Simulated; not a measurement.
# C₂H₅FGe: a spread of methods and bases, part 2 of 2

Gaussian basis; the settings change from run to run. Earlier steps stand in the parts before.

## 7. B97M-V/x2c-TZVPPall

Options: charge -1, multiplicity 2, a point charge of -1.00 e beside it, high accuracy.

File in.yaml:

```yaml
crystal:
  periodic: [false, false, false]
  atoms:
    - {symbol: F, position_ang: [0.576071, -0.299954, -1.963816]}
    - {symbol: C, position_ang: [0.026402, 0.347006, -0.891234]}
    - {symbol: C, position_ang: [0.834020, 0.335546, 0.380382]}
    - {symbol: Ge, position_ang: [-0.871736, -0.611664, 0.555887]}
    - {symbol: H, position_ang: [-0.390617, 1.305055, -1.191644]}
    - {symbol: H, position_ang: [1.687205, -0.336037, 0.359509]}
    - {symbol: H, position_ang: [1.038913, 1.283487, 0.866307]}
    - {symbol: H, position_ang: [-2.044225, 0.058140, 1.260457]}
    - {symbol: H, position_ang: [-0.767531, -2.127878, 0.607152]}
basis:
  gaussian: {orbitals: x2c-TZVPPall, point_charges: [{charge: -1.00, position_ang: [4.729, 0.679, -0.029]}]}
total_charge: -1
magnetization: {spin_polarized: true, initial_magnetization: 1}
hamiltonian: {xc: {name: B97M-V}}
accuracy: high
output: {forces: true}
```

On the command line:

```sh
dft run in.yaml --threads 4 --pin off --events-out ev --progress --plain --max-ram 10444MiB
```

What it wrote (excerpt; [...] marks lines left out):

```text
Functional definition: B97M-V
  name "B97M-V"
  cite "Mardirossian & Head-Gordon, J. Chem. Phys. 142, 074111 (2015) doi:10.1063/1.4907719"
  cite "Becke, J. Chem. Phys. 107, 8554 (1997) doi:10.1063/1.475007"
  cite "Vydrov & Van Voorhis, J. Chem. Phys. 133, 244103 (2010) doi:10.1063/1.3521275"
  # Of w^i u^j: cxij and so on, Table III.
[...]
  gx(w, u) = cx00 + cx01*u + cx02*u^2 + (cx10 + cx11*u)*w
  gss(w, u) = css00 + css02*u^2 + css10*w + (css32*w^3 + css42*w^4)*u^2
  gos(w, u) = cos00 + cos01*u + cos03*u^3 + cos10*w + cos32*w^3*u^2
[...]
      + integral(e_c_pw_mod_opposite_spin*gos(b97_w_opposite, b97_u_opposite)) + vv10(b, c)
3652 factors; integrals over basis functions are off by at most 5.5e-9 eV
[...]
mean field -61968.98130457 eV, -2277.3180588587 hartree, gradient 6.6e-8 eV, S^2 0.753352; 6 other end points of the search recorded, 0 dependent functions left out
[...]
Total energy: -61968.98131022 eV, -2277.3180590663 hartree
Relativity: scalar
Atom 0 at     0.576071    -0.299954    -1.963816 Å, force     0.744478    -0.365252    -1.126042 eV/Å
Atom 1 at     0.026402     0.347006    -0.891234 Å, force    -0.301562     0.551821    -0.013097 eV/Å
Atom 2 at     0.834020     0.335546     0.380382 Å, force     0.048692    -0.189744     0.402184 eV/Å
Atom 3 at    -0.871736    -0.611664     0.555887 Å, force    -1.206894    -0.467819    -0.346925 eV/Å
Atom 4 at    -0.390617     1.305055    -1.191644 Å, force     0.016333     0.417751    -0.179306 eV/Å
Atom 5 at     1.687205    -0.336037     0.359509 Å, force     0.017065     0.234879     0.012808 eV/Å
Atom 6 at     1.038913     1.283487     0.866307 Å, force     0.224905     0.006087     0.015449 eV/Å
Atom 7 at    -2.044225     0.058140     1.260457 Å, force    -0.086722     0.108508     0.702875 eV/Å
Atom 8 at    -0.767531    -2.127878     0.607152 Å, force     0.198816    -0.339571     0.516416 eV/Å
Dipole moment:     0.643920     0.261265    -0.146488 e Å
```

Wall time 92 s (4 threads of Arm Neoverse V2, shared host); peak memory 1.8 GiB.

Largest force 1.398 eV/Å, ⟨S²⟩ 0.753.

## 8. B2GP-PLYP/def2-SVPD

Set apart from the defaults: charge +1, multiplicity 2, atoms shaken by 0.08 Å, density fitting with cc-pVTZ-jkfit, finite nuclei.

File in.yaml:

```yaml
crystal:
  periodic: [false, false, false]
  atoms:
    - {symbol: F, position_ang: [0.421772, -0.414201, -1.955326]}
    - {symbol: C, position_ang: [0.061527, 0.302392, -0.984095]}
    - {symbol: C, position_ang: [0.811022, 0.335407, 0.284647]}
    - {symbol: Ge, position_ang: [-0.652459, -0.668211, 0.572651]}
    - {symbol: H, position_ang: [-0.297126, 1.263776, -1.156908]}
    - {symbol: H, position_ang: [1.646099, -0.369629, 0.492217]}
    - {symbol: H, position_ang: [1.056520, 1.200178, 0.835371]}
    - {symbol: H, position_ang: [-1.978585, 0.109376, 1.176110]}
    - {symbol: H, position_ang: [-0.650141, -2.064509, 0.489971]}
basis:
  gaussian: {orbitals: def2-SVPD, fitting: {mean_field: cc-pVTZ-jkfit}, nuclear_model: gaussian}
total_charge: 1
magnetization: {spin_polarized: true, initial_magnetization: 1}
hamiltonian: {xc: {name: B2GP-PLYP}}
```

Same command.

What it wrote (excerpt; [...] marks lines left out):

```text
Functional definition: B2GP-PLYP
  name "B2GP-PLYP"
  cite "Karton, Tarnopolsky, Lamère, Schatz & Martin, J. Phys. Chem. A 112, 12868 (2008) doi:10.1021/jp801805p"
  cite "Becke, Phys. Rev. A 38, 3098 (1988) doi:10.1103/PhysRevA.38.3098"
  cite "Lee, Yang & Parr, Phys. Rev. B 37, 785 (1988) doi:10.1103/PhysRevB.37.785"
[...]
594 factors; integrals over basis functions are off by at most 1.9e-1 eV
[...]
mean field -61341.10684754 eV, -2254.2440981515 hartree, gradient 1.0e-5 eV, S^2 0.758621; 0 other end points of the search recorded, 0 dependent functions left out
12 core orbitals not correlated: weight in the atoms' cores, before any rotation towards them, 1.000 or more for the frozen orbitals, at most 0.000 for the correlated occupied ones
reference -61341.10696966 eV, -2254.2441026393 hartree; 17, 16 occupied and 112, 113 virtual orbitals, 594 factors
second order -21.50513124 eV of doubles, -0.00000000 eV of singles
Total energy: -61348.84881690 eV, -2254.5286102780 hartree
```

Run time: 3.1 s. Hardware: 4 threads of Arm Neoverse V2, shared host; peak memory 0.42 GiB.

⟨S²⟩ 0.759.

## 9. wB97X-V/STO-3G

Set apart from the defaults: coordinates scaled by 1.12, relativity set to scalar.

File in.yaml:

```yaml
crystal:
  periodic: [false, false, false]
  atoms:
    - {symbol: F, position_ang: [0.645199, -0.335949, -2.199474]}
    - {symbol: C, position_ang: [0.029570, 0.388647, -0.998182]}
    - {symbol: C, position_ang: [0.934102, 0.375811, 0.426028]}
    - {symbol: Ge, position_ang: [-0.976344, -0.685064, 0.622593]}
    - {symbol: H, position_ang: [-0.437491, 1.461662, -1.334642]}
    - {symbol: H, position_ang: [1.889669, -0.376362, 0.402650]}
    - {symbol: H, position_ang: [1.163582, 1.437505, 0.970264]}
    - {symbol: H, position_ang: [-2.289532, 0.065117, 1.411712]}
    - {symbol: H, position_ang: [-0.859635, -2.383223, 0.680011]}
basis:
  gaussian: {orbitals: STO-3G}
hamiltonian: {xc: {name: wB97X-V}, pseudopotentials: {relativity: scalar}}
output: {forces: true}
```

Launched as before.

What it wrote (excerpt; [...] marks lines left out):

```text
Functional definition: wB97X-V
  name "wB97X-V"
  cite "Mardirossian & Head-Gordon, Phys. Chem. Chem. Phys. 16, 9904 (2014) doi:10.1039/C3CP54374A"
  cite "Becke, J. Chem. Phys. 107, 8554 (1997) doi:10.1063/1.475007"
  cite "Vydrov & Van Voorhis, J. Chem. Phys. 133, 244103 (2010) doi:10.1063/1.3521275"
[...]
      + integral(e_c_pw_opposite_spin*poly(b97_u_opposite, cos0, cos1)) + vv10(b, c)
452 factors; integrals over basis functions are off by at most 4.0e-5 eV
149 factors; integrals over basis functions are off by at most 1.3e-6 eV
[...]
mean field -61123.38426471 eV, -2246.2429408102 hartree, gradient 3.5e-5 eV, S^2 0.000000; 0 other end points of the search recorded, 0 dependent functions left out
[...]
reference -61123.38426358 eV, -2246.2429407687 hartree; 29, 29 occupied and 9, 9 virtual orbitals, 452 factors
Total energy: -61123.38426358 eV, -2246.2429407687 hartree
Relativity: scalar
Atom 0 at     0.645199    -0.335949    -2.199474 Å, force    -2.062169     2.422621     4.018910 eV/Å
Atom 1 at     0.029570     0.388647    -0.998182 Å, force     0.559697    -1.452779     0.218701 eV/Å
Atom 2 at     0.934102     0.375811     0.426028 Å, force    -1.571407    -1.216588    -0.308712 eV/Å
Atom 3 at    -0.976344    -0.685064     0.622593 Å, force     2.316106     1.543804    -1.123792 eV/Å
Atom 4 at    -0.437491     1.461662    -1.334642 Å, force     1.340033    -2.848284     0.934499 eV/Å
Atom 5 at     1.889669    -0.376362     0.402650 Å, force    -2.780478     2.388914    -0.032356 eV/Å
Atom 6 at     1.163582     1.437505     0.970264 Å, force    -0.717212    -3.135771    -1.674322 eV/Å
Atom 7 at    -2.289532     0.065117     1.411712 Å, force     3.215851    -1.832349    -1.918674 eV/Å
Atom 8 at    -0.859635    -2.383223     0.680011 Å, force    -0.300419     4.130433    -0.114254 eV/Å
Dipole moment:    -0.163138     0.025337     0.234606 e Å
```

Wall time 1.8 s (4 threads of Arm Neoverse V2, shared host); peak memory 0.42 GiB.

Largest force 5.126 eV/Å, dipole 1.38 D.

## 10. PBE0/cc-pVTZ

This run has D3(BJ) with three-body dispersion.

File in.yaml:

```yaml
crystal:
  periodic: [false, false, false]
  atoms:
    - {symbol: F, position_ang: [0.576071, -0.299954, -1.963816]}
    - {symbol: C, position_ang: [0.026402, 0.347006, -0.891234]}
    - {symbol: C, position_ang: [0.834020, 0.335546, 0.380382]}
    - {symbol: Ge, position_ang: [-0.871736, -0.611664, 0.555887]}
    - {symbol: H, position_ang: [-0.390617, 1.305055, -1.191644]}
    - {symbol: H, position_ang: [1.687205, -0.336037, 0.359509]}
    - {symbol: H, position_ang: [1.038913, 1.283487, 0.866307]}
    - {symbol: H, position_ang: [-2.044225, 0.058140, 1.260457]}
    - {symbol: H, position_ang: [-0.767531, -2.127878, 0.607152]}
basis:
  gaussian: {orbitals: cc-pVTZ}
hamiltonian: {xc: {name: PBE0}, dispersion: d3bjatm}
output: {forces: true}
```

The command is unchanged.

What it wrote (excerpt; [...] marks lines left out):

```text
Functional definition: PBE0
  name "PBE0"
  cite "Adamo & Barone, J. Chem. Phys. 110, 6158 (1999) doi:10.1063/1.478522"
  cite "Perdew, Burke & Ernzerhof, Phys. Rev. Lett. 77, 3865 (1996) doi:10.1103/PhysRevLett.77.3865"
  parent pbe
[...]
1206 factors; their error is unknown
[...]
mean field -61379.35542361 eV, -2255.6497073962 hartree, gradient 1.3e-5 eV, S^2 0.000000; 0 other end points of the search recorded, 0 dependent functions left out
[...]
reference -61379.35545117 eV, -2255.6497084090 hartree; 29, 29 occupied and 174, 174 virtual orbitals, 1206 factors
Total energy: -61379.49215552 eV, -2255.6547322013 hartree
Atom 0 at     0.576071    -0.299954    -1.963816 Å, force    -0.018247     0.005598     0.041141 eV/Å
Atom 1 at     0.026402     0.347006    -0.891234 Å, force     0.022327     0.007359    -0.045276 eV/Å
Atom 2 at     0.834020     0.335546     0.380382 Å, force     0.021577     0.017349     0.012629 eV/Å
Atom 3 at    -0.871736    -0.611664     0.555887 Å, force    -0.018932    -0.017686     0.000391 eV/Å
Atom 4 at    -0.390617     1.305055    -1.191644 Å, force     0.005911    -0.020106     0.017886 eV/Å
Atom 5 at     1.687205    -0.336037     0.359509 Å, force    -0.025039     0.013831    -0.006208 eV/Å
Atom 6 at     1.038913     1.283487     0.866307 Å, force    -0.011132    -0.026196    -0.011894 eV/Å
Atom 7 at    -2.044225     0.058140     1.260457 Å, force     0.023206    -0.009779    -0.006148 eV/Å
Atom 8 at    -0.767531    -2.127878     0.607152 Å, force     0.000330     0.029630    -0.002522 eV/Å
Dipole moment:    -0.108700     0.128561     0.292773 e Å
```

Wall time 3 s (4 threads of Arm Neoverse V2, shared host); peak memory 0.52 GiB.

Largest force 0.051 eV/Å, dipole 1.62 D.

## 11. All runs side by side

```csv
level,charge,multiplicity,geometry,functions,energy (eV),time
RPBE/def2-SVP,0,1,shaken,99,-61374.770,0.81 s
B2GP-PLYP/aug-pcseg-2,0,1,relaxed,312,-61372.695,30 s
RPA/def2-mTZVPP,0,1,relaxed,123,-61348.376,7 s
r2SCAN/cc-pVDZ,0,1,relaxed,94,-61385.354,2.1 s
B3LYP/def2-TZVP,0,1,relaxed,171,-61392.461,2.5 s
B97M-V/x2c-TZVPPall,-1,2,"relaxed, point charge",211,-61968.981,92 s
B2GP-PLYP/def2-SVPD,1,2,shaken,141,-61348.849,3.1 s
wB97X-V/STO-3G,0,1,scaled,38,-61123.384,1.8 s
PBE0/cc-pVTZ,0,1,relaxed,203,-61379.492,3 s
```

## 12. What came out

What follows sums up all 2 parts.

| quantity | value |
| --- | --- |
| runs | 9 |
| quickest | RPBE/def2-SVP, 0.81 s |
| slowest | B97M-V/x2c-TZVPPall, 92 s |
| spread of total energies, same state and geometry | 44.1 eV |
| dipole, same state and geometry | 1.45 to 1.81 D |

**Reading.** Run time spans a factor of 114, from RPBE/def2-SVP to B97M-V/x2c-TZVPPall. The jobs differ in tasks and options as well as level. The totals spread over 44 eV; they can't be compared across methods or bases. At the PBE0-D4/def2-TZVP geometry and in the same state, the sound runs without point charges leave forces up to 0.45 eV/Å (r2SCAN/cc-pVDZ), against 5.1 eV/Å where the atoms were moved. At that geometry and state the dipole changes by 25 % between the lowest and highest value.
